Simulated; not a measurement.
# BClH₅NOSi: one molecule under many settings

Aim: run BClH₅NOSi under a spread of inputs, and see what each costs and gives.

Program: an electronic-structure code, Gaussian basis. Level of theory: the settings change from run to run. These are calculated values, not measurements.

## Step 1: The molecule

The structure was relaxed beforehand with PBE0-D4 in a triple-zeta def2 set.

SMILES `NB(Cl)O[SiH3]`, 10 atoms, charge 0, spin multiplicity 1.

Atoms are counted from 1 here; the program's logs count them from 0.

Bond lengths: N1–B2 1.397 Å, N1–H6 1.005 Å, N1–H7 1.004 Å, B2–Cl3 1.779 Å, B2–O4 1.357 Å, O4–Si5 1.641 Å, Si5–H8 1.482 Å, Si5–H9 1.482 Å, Si5–H10 1.490 Å. Angles: B2–N1–H6 123.1°, B2–N1–H7 122.1°, H6–N1–H7 114.9°, N1–B2–Cl3 118.3°, N1–B2–O4 124.1°, Cl3–B2–O4 117.5°, B2–O4–Si5 138.0°, O4–Si5–H8 108.8°, O4–Si5–H9 108.9°, O4–Si5–H10 110.5°, H8–Si5–H9 110.2°, H8–Si5–H10 109.2°, H9–Si5–H10 109.2°.

## Step 2: CCSD/cc-pVTZ

This run has correlated electrons set to outside_noble_gas, 1 DIIS vectors.

File in.yaml:

```yaml
crystal:
  periodic: [false, false, false]
  atoms:
    - {symbol: N, position_ang: [-0.769157, 1.297214, 0.802129]}
    - {symbol: B, position_ang: [-0.775170, -0.094696, 0.921828]}
    - {symbol: Cl, position_ang: [-1.798588, -0.829447, 2.177963]}
    - {symbol: O, position_ang: [-0.047055, -0.929544, 0.138370]}
    - {symbol: Si, position_ang: [1.014336, -0.816446, -1.107875]}
    - {symbol: H, position_ang: [-0.219195, 1.786769, 0.118079]}
    - {symbol: H, position_ang: [-1.321140, 1.885534, 1.399007]}
    - {symbol: H, position_ang: [0.468210, -1.556940, -2.269341]}
    - {symbol: H, position_ang: [2.309108, -1.403001, -0.689060]}
    - {symbol: H, position_ang: [1.221751, 0.609559, -1.488099]}
basis:
  gaussian: {orbitals: cc-pVTZ}
hamiltonian: {xc: {name: HF}}
correlation: {method: ccsd, electrons: outside_noble_gas, diis_vectors: 1}
```

Launch:

```sh
dft run in.yaml --threads 4 --pin off --events-out ev --progress --plain --max-ram 10444MiB
```

The program printed:

```text
Functional definition: HF
  name "HF"
  cite "Fock, Z. Phys. 61, 126 (1930) doi:10.1007/BF01340294"
  parent pbe
  exchange = exact_x
  correlation = 0
1328 factors; integrals over basis functions are off by at most 1.1e-3 eV
mean field evaluation 1: about -24639.0908 eV, gradient 4.4e1 eV
mean field evaluation 2: about -24639.3559 eV, gradient 4.4e1 eV
mean field evaluation 4: about -24643.3490 eV, gradient 3.8e0 eV
mean field evaluation 8: about -24643.4009 eV, gradient 2.6e-1 eV
mean field evaluation 16: about -24639.0912 eV, gradient 4.4e1 eV
mean field -24643.40117305 eV, -905.6282892125 hartree, gradient 2.5e-6 eV, S^2 0.000000; 0 other end points of the search recorded, 0 dependent functions left out
13 core orbitals not correlated: weight in the atoms' cores, before any rotation towards them, 1.000 or more for the frozen orbitals, at most 0.000 for the correlated occupied ones
reference -24643.40117305 eV, -905.6282892125 hartree; 15, 15 occupied and 200, 200 virtual orbitals, 1328 factors
second order -23.25248268 eV of doubles, -0.00000000 eV of singles
cycle   1  -23.82669072 eV  change   -5.7e-1 eV  update   9.9e-2
cycle   2  -24.37783932 eV  change   -5.5e-1 eV  update   2.8e-2
cycle   3  -24.40992294 eV  change   -3.2e-2 eV  update   1.4e-2
cycle   4  -24.46314397 eV  change   -5.3e-2 eV  update   5.4e-3
cycle   5  -24.46818874 eV  change   -5.0e-3 eV  update   3.1e-3
cycle   6  -24.47457908 eV  change   -6.4e-3 eV  update   1.2e-3
cycle   7  -24.47469475 eV  change   -1.2e-4 eV  update   7.4e-4
cycle   8  -24.47595923 eV  change   -1.3e-3 eV  update   3.7e-4
cycle   9  -24.47606577 eV  change   -1.1e-4 eV  update   2.1e-4
cycle  10  -24.47628357 eV  change   -2.2e-4 eV  update   9.0e-5
cycle  11  -24.47627257 eV  change    1.1e-5 eV  update   5.2e-5
cycle  12  -24.47631756 eV  change   -4.5e-5 eV  update   2.8e-5
cycle  13  -24.47632124 eV  change   -3.7e-6 eV  update   1.6e-5
Total energy: -24667.87749430 eV, -906.5277774275 hartree
```

Wall time 43 s (4 threads of Arm Neoverse V1, shared host); peak memory 3.5 GiB.

T1 0.011.

## Step 3: revPBE0/def2-TZVPD

This run has charge +1, multiplicity 2, density fitting with def2-universal-jkfit, D3(BJ) dispersion, the search for lower states set to off.

in.yaml, as its differences from that of step 2:

```diff
@@ -14,4 +14,6 @@
 basis:
-  gaussian: {orbitals: cc-pVTZ}
-hamiltonian: {xc: {name: HF}}
-correlation: {method: ccsd, electrons: outside_noble_gas, diis_vectors: 1}
+  gaussian: {orbitals: def2-TZVPD, fitting: {mean_field: def2-universal-jkfit}}
+total_charge: 1
+magnetization: {spin_polarized: true, initial_magnetization: 1}
+hamiltonian: {xc: {name: revPBE0}, dispersion: d3bj}
+scf: {lower_state_search: off}
```

Same command.

The program printed:

```text
Functional definition: revPBE0
  name "revPBE0"
  cite "Zhang & Yang, Phys. Rev. Lett. 80, 890 (1998) doi:10.1103/PhysRevLett.80.890"
  cite "Adamo & Barone, J. Chem. Phys. 110, 6158 (1999) doi:10.1063/1.478522"
  cite "Perdew, Burke & Ernzerhof, Phys. Rev. Lett. 77, 3865 (1996) doi:10.1103/PhysRevLett.77.3865"
  parameter a = 0.25
  parameter kappa = 1.245
  parameter beta = 0.06672455060314922
  exchange = (1 - a)*pbe_x(kappa = kappa, mu = beta*pi^2/3) + a*exact_x
  correlation = pbe_c(beta = beta)
these checks for a lower state are left out or cut short: stability, starts, cluster_reference, orbital_swaps, neighbouring_geometries, increment
575 factors; integrals over basis functions are off by at most 8.7e-1 eV
mean field evaluation 1: about -24668.1103 eV, gradient 6.9e1 eV
mean field evaluation 2: about -24590.6164 eV, gradient 1.3e2 eV
mean field evaluation 4: about -24683.4257 eV, gradient 2.2e1 eV
mean field evaluation 8: about -24686.4640 eV, gradient 1.4e0 eV
mean field evaluation 16: about -24686.4808 eV, gradient 4.3e-3 eV
mean field -24686.48076917 eV, -907.2114351693 hartree, gradient 3.1e-6 eV, S^2 0.762622; 0 other end points of the search recorded, 0 dependent functions left out
reference -24686.48082694 eV, -907.2114372925 hartree; 28, 27 occupied and 220, 221 virtual orbitals, 575 factors
Total energy: -24686.94792658 eV, -907.2286028873 hartree
Checks for a lower state left out: stability, starts, cluster_reference, orbital_swaps, neighbouring_geometries, increment
```

Run time: 4.1 s. Hardware: 4 threads of Arm Neoverse V1, shared host; peak memory 0.45 GiB.

⟨S²⟩ 0.763.

## Step 4: PBE0-DH/cc-pVDZ

This run has charge -1, multiplicity 2.

in.yaml, as its differences from that of step 3:

```diff
@@ -14,6 +14,5 @@
 basis:
-  gaussian: {orbitals: def2-TZVPD, fitting: {mean_field: def2-universal-jkfit}}
-total_charge: 1
+  gaussian: {orbitals: cc-pVDZ}
+total_charge: -1
 magnetization: {spin_polarized: true, initial_magnetization: 1}
-hamiltonian: {xc: {name: revPBE0}, dispersion: d3bj}
-scf: {lower_state_search: off}
+hamiltonian: {xc: {name: PBE0-DH}}
```

Launched as before.

The program printed:

```text
Functional definition: PBE0-DH
  name "PBE0-DH"
  cite "Brémond & Adamo, J. Chem. Phys. 135, 024106 (2011) doi:10.1063/1.3604569"
  cite "Perdew, Burke & Ernzerhof, Phys. Rev. Lett. 77, 3865 (1996) doi:10.1103/PhysRevLett.77.3865"
  parameter a = 1/2
  parameter c = 1/8
  exchange = (1 - a)*pbe_x + a*exact_x
  correlation = (1 - c)*pbe_c + c*(mp2_os + mp2_ss)
987 factors; integrals over basis functions are off by at most 9.7e-4 eV
mean field evaluation 1: about -24678.3822 eV, gradient 2.3e1 eV
mean field evaluation 2: about -24678.4628 eV, gradient 2.3e1 eV
mean field evaluation 4: about -24680.7299 eV, gradient 2.1e0 eV
mean field evaluation 8: about -24680.7594 eV, gradient 1.0e-1 eV
mean field evaluation 16: about -24680.7597 eV, gradient 7.0e-4 eV
mean field evaluation 32: about -24680.0741 eV, gradient 3.1e0 eV
mean field -24680.75966937 eV, -907.0011886295 hartree, gradient 3.7e-6 eV, S^2 0.752913; 4 other end points of the search recorded, 0 dependent functions left out
13 core orbitals not correlated: weight in the atoms' cores, before any rotation towards them, 1.000 or more for the frozen orbitals, at most 0.000 for the correlated occupied ones
reference -24680.75969026 eV, -907.0011893973 hartree; 16, 15 occupied and 74, 75 virtual orbitals, 987 factors
second order -23.29229946 eV of doubles, -0.00000000 eV of singles
Total energy: -24683.67122769 eV, -907.1081864244 hartree
```

Run time: 4 s. Hardware: 4 threads of Arm Neoverse V1, shared host; peak memory 0.31 GiB.

⟨S²⟩ 0.753.

## Step 5: revPBE/6-31G

Set apart from the defaults: charge +1, multiplicity 2, atoms shaken by 0.08 Å, density fitting with cc-pVTZ-jkfit, a grid of angular degree 11.

File in.yaml:

```yaml
crystal:
  periodic: [false, false, false]
  atoms:
    - {symbol: N, position_ang: [-0.745884, 1.284246, 0.758167]}
    - {symbol: B, position_ang: [-0.652468, 0.008385, 0.839069]}
    - {symbol: Cl, position_ang: [-1.756786, -0.647399, 2.166399]}
    - {symbol: O, position_ang: [0.000016, -1.070056, 0.103660]}
    - {symbol: Si, position_ang: [1.106135, -0.729928, -1.155167]}
    - {symbol: H, position_ang: [-0.209429, 1.841482, 0.141583]}
    - {symbol: H, position_ang: [-1.370002, 1.977396, 1.326911]}
    - {symbol: H, position_ang: [0.406667, -1.528554, -2.282009]}
    - {symbol: H, position_ang: [2.271354, -1.505417, -0.809470]}
    - {symbol: H, position_ang: [1.207341, 0.582203, -1.366358]}
basis:
  gaussian: {orbitals: 6-31G, fitting: {mean_field: cc-pVTZ-jkfit}, final_grid: {core_spheres: 5, valence_spheres: 4, degree: 11}}
total_charge: 1
magnetization: {spin_polarized: true, initial_magnetization: 1}
hamiltonian: {xc: {name: revPBE}}
output: {forces: true}
```

The command is unchanged.

The program printed:

```text
Functional definition: revPBE
  name "revPBE"
  cite "Zhang & Yang, Phys. Rev. Lett. 80, 890 (1998) doi:10.1103/PhysRevLett.80.890"
  cite "Perdew, Burke & Ernzerhof, Phys. Rev. Lett. 77, 3865 (1996) doi:10.1103/PhysRevLett.77.3865"
  parameter kappa = 1.245
  parameter beta = 0.06672455060314922
  exchange = pbe_x(kappa = kappa, mu = beta*pi^2/3)
  correlation = pbe_c(beta = beta)
629 factors; integrals over basis functions are off by at most 2.4e-3 eV
mean field evaluation 1: about -24659.2459 eV, gradient 6.9e1 eV
mean field evaluation 2: about -24552.5698 eV, gradient 1.5e2 eV
mean field evaluation 4: about -24674.5017 eV, gradient 3.1e1 eV
mean field evaluation 8: about -24677.9947 eV, gradient 1.2e1 eV
mean field evaluation 16: about -24679.3464 eV, gradient 4.8e-2 eV
mean field evaluation 32: about -24677.2571 eV, gradient 8.0e0 eV
mean field evaluation 64: about -24679.2671 eV, gradient 1.5e-1 eV
mean field -24679.34644391 eV, -906.9492535520 hartree, gradient 2.1e-6 eV, S^2 0.752660; 6 other end points of the search recorded, 0 dependent functions left out
the calculation of the forces begins
reference -24679.34649268 eV, -906.9492553440 hartree; 28, 27 occupied and 35, 36 virtual orbitals, 629 factors
Total energy: -24679.34649268 eV, -906.9492553440 hartree
Atom 0 at    -0.745884     1.284246     0.758167 Å, force    -1.500747     8.459827     0.407391 eV/Å
Atom 1 at    -0.652468     0.008385     0.839069 Å, force    -0.744049    -8.371036     1.037892 eV/Å
Atom 2 at    -1.756786    -0.647399     2.166399 Å, force    -0.089222    -0.694524     0.694338 eV/Å
Atom 3 at     0.000016    -1.070056     0.103660 Å, force    -1.959425     1.983162     2.134622 eV/Å
Atom 4 at     1.106135    -0.729928    -1.155167 Å, force     0.351384    -4.268334    -1.859333 eV/Å
Atom 5 at    -0.209429     1.841482     0.141583 Å, force     1.228255     0.921681    -1.153889 eV/Å
Atom 6 at    -1.370002     1.977396     1.326911 Å, force     0.966152    -2.016671    -0.938987 eV/Å
Atom 7 at     0.406667    -1.528554    -2.282009 Å, force     0.138229     0.251825     0.030984 eV/Å
Atom 8 at     2.271354    -1.505417    -0.809470 Å, force     1.250021    -0.543491     0.203131 eV/Å
Atom 9 at     1.207341     0.582203    -1.366358 Å, force     0.359402     4.277559    -0.556149 eV/Å
Dipole moment:     0.472783     0.949061    -0.608905 e Å
```

Run time: 3.1 s. Hardware: 4 threads of Arm Neoverse V1, shared host.

Largest force 8.602 eV/Å, ⟨S²⟩ 0.753.

## Step 6: HSE06/aug-pcseg-2

File in.yaml:

```yaml
crystal:
  periodic: [false, false, false]
  atoms:
    - {symbol: N, position_ang: [-0.769157, 1.297214, 0.802129]}
    - {symbol: B, position_ang: [-0.775170, -0.094696, 0.921828]}
    - {symbol: Cl, position_ang: [-1.798588, -0.829447, 2.177963]}
    - {symbol: O, position_ang: [-0.047055, -0.929544, 0.138370]}
    - {symbol: Si, position_ang: [1.014336, -0.816446, -1.107875]}
    - {symbol: H, position_ang: [-0.219195, 1.786769, 0.118079]}
    - {symbol: H, position_ang: [-1.321140, 1.885534, 1.399007]}
    - {symbol: H, position_ang: [0.468210, -1.556940, -2.269341]}
    - {symbol: H, position_ang: [2.309108, -1.403001, -0.689060]}
    - {symbol: H, position_ang: [1.221751, 0.609559, -1.488099]}
basis:
  gaussian: {orbitals: aug-pcseg-2}
hamiltonian: {xc: {name: HSE06}}
```

The command is unchanged.

The program printed:

```text
Functional definition: HSE06
  name "HSE06"
  cite "Heyd, Scuseria & Ernzerhof, J. Chem. Phys. 118, 8207 (2003) doi:10.1063/1.1564060"
  cite "Krukau, Vydrov, Izmaylov & Scuseria, J. Chem. Phys. 125, 224106 (2006) doi:10.1063/1.2404663"
  cite "Heyd & Scuseria, J. Chem. Phys. 120, 7274 (2004) doi:10.1063/1.1668634"
  cite "Ernzerhof & Perdew, J. Chem. Phys. 109, 3313 (1998) doi:10.1063/1.476928"
  cite "Perdew, Burke & Ernzerhof, Phys. Rev. Lett. 77, 3865 (1996) doi:10.1103/PhysRevLett.77.3865"
  parent pbe
  parameter a = 0.25
  parameter omega = 0.11/bohr
  # The whole range is PBE's own exchange, as in plane waves. The composition of these papers is wPBEh.
  exchange = pbe_x - a*pbe_x_sr(omega) + a*exact_x_sr(omega)
  correlation = pbe_c
1569 factors; their error is unknown
189 factors; integrals over basis functions are off by at most 2.6e-6 eV
mean field evaluation 1: about -24679.0380 eV, gradient 7.7e1 eV
mean field evaluation 2: about -24659.4689 eV, gradient 1.2e2 eV
mean field evaluation 4: about -24689.4466 eV, gradient 9.3e0 eV
mean field evaluation 8: about -24689.6094 eV, gradient 1.3e-1 eV
mean field evaluation 16: about -24689.7256 eV, gradient 1.0e-4 eV
mean field -24689.72557743 eV, -907.3306796733 hartree, gradient 1.6e-5 eV, S^2 0.000000; 0 other end points of the search recorded, 0 dependent functions left out
reference -24689.72564977 eV, -907.3306823319 hartree; 28, 28 occupied and 325, 325 virtual orbitals, 1569 factors
Total energy: -24689.72564977 eV, -907.3306823319 hartree
```

Run time: 7.5 s. Hardware: 4 threads of Arm Neoverse V1, shared host; peak memory 1 GiB.

## Step 7: BLYP/cc-pVTZ-DK

This run has charge +1, multiplicity 2.

in.yaml, as its differences from that of step 6:

```diff
@@ -14,3 +14,6 @@
 basis:
-  gaussian: {orbitals: aug-pcseg-2}
-hamiltonian: {xc: {name: HSE06}}
+  gaussian: {orbitals: cc-pVTZ-DK}
+total_charge: 1
+magnetization: {spin_polarized: true, initial_magnetization: 1}
+hamiltonian: {xc: {name: BLYP}}
+output: {forces: true}
```

The command is unchanged.

The program printed:

```text
Functional definition: BLYP
  name "BLYP"
  cite "Becke, Phys. Rev. A 38, 3098 (1988) doi:10.1103/PhysRevA.38.3098"
  cite "Lee, Yang & Parr, Phys. Rev. B 37, 785 (1988) doi:10.1103/PhysRevB.37.785"
  parameter beta = 0.0042
  parameter a = 0.04918
  parameter b = 0.132
  parameter c = 0.2533
  parameter d = 0.349
  exchange = b88_x(beta = beta)
  correlation = lyp_c(a = a, b = b, c = c, d = d)
1405 factors; their error is unknown
mean field evaluation 1: about -24720.8509 eV, gradient 8.6e1 eV
mean field evaluation 2: about -24514.4693 eV, gradient 1.9e2 eV
mean field evaluation 4: about -24733.1128 eV, gradient 6.1e1 eV
mean field evaluation 8: about -24748.0442 eV, gradient 1.2e1 eV
mean field evaluation 16: about -24748.9747 eV, gradient 1.7e0 eV
mean field evaluation 32: about -24748.9618 eV, gradient 2.2e-5 eV
mean field evaluation 64: about -24748.9212 eV, gradient 2.1e0 eV
mean field -24748.96177167 eV, -909.5075696602 hartree, gradient 1.4e-8 eV, S^2 0.754095; 8 other end points of the search recorded, 0 dependent functions left out
the calculation of the forces begins
reference -24748.96216381 eV, -909.5075840711 hartree; 28, 27 occupied and 200, 201 virtual orbitals, 1405 factors
Total energy: -24748.96216381 eV, -909.5075840711 hartree
Relativity: scalar
Atom 0 at    -0.769157     1.297214     0.802129 Å, force    -0.025504     0.648205    -0.024264 eV/Å
Atom 1 at    -0.775170    -0.094696     0.921828 Å, force    -0.139244    -1.996738     0.321782 eV/Å
Atom 2 at    -1.798588    -0.829447     2.177963 Å, force    -0.263057     0.147955     0.287595 eV/Å
Atom 3 at    -0.047055    -0.929544     0.138370 Å, force    -0.556798     0.219395     0.652995 eV/Å
Atom 4 at     1.014336    -0.816446    -1.107875 Å, force     1.084446     0.528329    -1.329381 eV/Å
Atom 5 at    -0.219195     1.786769     0.118079 Å, force     0.414593     0.480164    -0.532741 eV/Å
Atom 6 at    -1.321140     1.885534     1.399007 Å, force    -0.436261     0.550561     0.474822 eV/Å
Atom 7 at     0.468210    -1.556940    -2.269341 Å, force    -0.143738    -0.312249    -0.111491 eV/Å
Atom 8 at     2.309108    -1.403001    -0.689060 Å, force     0.159704    -0.289105     0.152746 eV/Å
Atom 9 at     1.221751     0.609559    -1.488099 Å, force    -0.094142     0.023482     0.107937 eV/Å
Dipole moment:     0.228429     0.798076    -0.330441 e Å
```

It took 24 s on 4 threads of Arm Neoverse V1, shared host; peak memory 0.79 GiB.

Largest force 2.027 eV/Å, ⟨S²⟩ 0.754.

## Step 8: B2PLYP/def2-TZVPD

in.yaml, as its differences from that of step 7:

```diff
@@ -14,6 +14,4 @@
 basis:
-  gaussian: {orbitals: cc-pVTZ-DK}
-total_charge: 1
-magnetization: {spin_polarized: true, initial_magnetization: 1}
-hamiltonian: {xc: {name: BLYP}}
+  gaussian: {orbitals: def2-TZVPD}
+hamiltonian: {xc: {name: B2PLYP}}
 output: {forces: true}
```

Same command.

The program printed:

```text
Functional definition: B2PLYP
  name "B2PLYP"
  cite "Grimme, J. Chem. Phys. 124, 034108 (2006) doi:10.1063/1.2148954"
  cite "Becke, Phys. Rev. A 38, 3098 (1988) doi:10.1103/PhysRevA.38.3098"
  cite "Lee, Yang & Parr, Phys. Rev. B 37, 785 (1988) doi:10.1103/PhysRevB.37.785"
  parameter a = 0.53
  parameter c = 0.27
  exchange = (1 - a)*b88_x + a*exact_x
  correlation = (1 - c)*lyp_c + c*(mp2_os + mp2_ss)
1634 factors; integrals over basis functions are off by at most 1.2e-3 eV
mean field evaluation 1: about -24678.4178 eV, gradient 6.1e1 eV
mean field evaluation 2: about -24678.4858 eV, gradient 6.1e1 eV
mean field evaluation 4: about -24684.8046 eV, gradient 5.5e0 eV
mean field evaluation 8: about -24684.8637 eV, gradient 5.2e-1 eV
mean field evaluation 16: about -24684.8642 eV, gradient 1.1e-4 eV
mean field -24684.86423164 eV, -907.1520285110 hartree, gradient 7.3e-6 eV, S^2 0.000000; 0 other end points of the search recorded, 0 dependent functions left out
13 core orbitals not correlated: weight in the atoms' cores, before any rotation towards them, 1.000 or more for the frozen orbitals, at most 0.000 for the correlated occupied ones
reference -24684.86442647 eV, -907.1520356707 hartree; 15, 15 occupied and 220, 220 virtual orbitals, 1634 factors
second order -27.75545187 eV of doubles, -0.00000000 eV of singles
the calculation of the forces begins
Total energy: -24692.35839847 eV, -907.4274340623 hartree
Atom 0 at    -0.769157     1.297214     0.802129 Å, force     0.005771     0.132469    -0.018269 eV/Å
Atom 1 at    -0.775170    -0.094696     0.921828 Å, force    -0.024046    -0.029943     0.031955 eV/Å
Atom 2 at    -1.798588    -0.829447     2.177963 Å, force    -0.098896    -0.070778     0.121064 eV/Å
Atom 3 at    -0.047055    -0.929544     0.138370 Å, force    -0.000475    -0.084424     0.006846 eV/Å
Atom 4 at     1.014336    -0.816446    -1.107875 Å, force     0.217395    -0.014098    -0.252627 eV/Å
Atom 5 at    -0.219195     1.786769     0.118079 Å, force     0.005931     0.034460    -0.009892 eV/Å
Atom 6 at    -1.321140     1.885534     1.399007 Å, force    -0.013790     0.039564     0.013012 eV/Å
Atom 7 at     0.468210    -1.556940    -2.269341 Å, force     0.053456     0.070225     0.110845 eV/Å
Atom 8 at     2.309108    -1.403001    -0.689060 Å, force    -0.123935     0.055404    -0.041148 eV/Å
Atom 9 at     1.221751     0.609559    -1.488099 Å, force    -0.021411    -0.132881     0.038215 eV/Å
Dipole moment:     0.227443     0.462748    -0.303644 e Å
```

Wall time 18 s (4 threads of Arm Neoverse V1, shared host); peak memory 0.88 GiB.

Largest force 0.334 eV/Å, dipole 2.87 D.

(Part 1 of 2 ends here.)
